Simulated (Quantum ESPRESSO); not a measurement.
Set up this calculation in Quantum ESPRESSO 7.5, as the native input.

```yaml
Task: single point
Functional: PBE
Potentials_or_basis: SSSP 1.3 efficiency PBE
Cutoff: 816 eV
Density_cutoff: 6531 eV
k_mesh: 9 × 9 × 7
Occupations: fermi-dirac, width 0.05 eV
Spin: no spin polarisation
Mixing_beta: 0.5
Most_SCF_iterations: 120
SCF_threshold: 4e-10 Ry
```

CdPt:

```xyz
2
Lattice="2.9855 0.0000 0.0000 0.0000 2.9855 0.0000 0.0000 0.0000 3.8461" Properties=species:S:1:pos:R:3 pbc="T T T"
Pt    1.5302    1.4910    2.0012
Cd    0.0119    0.0234   -0.0304
```

The cell comes from a database or a generator and needn't be the stable form of this composition.

The cell isn't the ideal one: atoms moved at random, drawn with an rms of 0.05 Å.

One way to write it, as run:

pw.in

```
&CONTROL
  calculation = 'scf'
  prefix = 'pwscf'
  outdir = './tmp'
  pseudo_dir = './pseudo'
  tprnfor = .true.
  tstress = .true.
  disk_io = 'nowf'
/
&SYSTEM
  ibrav = 0
  nat = 2
  ntyp = 2
  ecutwfc = 60
  ecutrho = 480
  nbnd = 21
  occupations = 'smearing'
  smearing = 'fd'
  degauss = 0.00367493
/
&ELECTRONS
  conv_thr = 4d-10
  electron_maxstep = 120
  mixing_beta = 0.5
/
ATOMIC_SPECIES
Pt   195.0840 pt_pbe_v1.4.uspp.F.UPF
Cd   112.4140 Cd.pbe-dn-rrkjus_psl.0.3.1.UPF
CELL_PARAMETERS angstrom
   2.9854558338    0.0000000000    0.0000000000
   0.0000000000    2.9854558338    0.0000000000
   0.0000000000    0.0000000000    3.8460527700
ATOMIC_POSITIONS crystal
Pt     0.5125420000    0.4994350000    0.5203220000
Cd     0.0039990000    0.0078430000   -0.0079010000
K_POINTS automatic
9 9 7 0 0 0
```

Potentials or basis: SSSP 1.3 efficiency PBE.

Launch:

```bash
$ OMP_NUM_THREADS=1 pw.x -in pw.in > pw.out
```

Results of the run:

```
Pressure               : 4.1 GPa
Largest force          : 0.869 eV/Å
Band gap on the k mesh : none (metal or under the smearing width)
```

Run time: 2.9 min on 1 thread of Arm Neoverse V1 (shared host), peak memory 0.33 GiB.
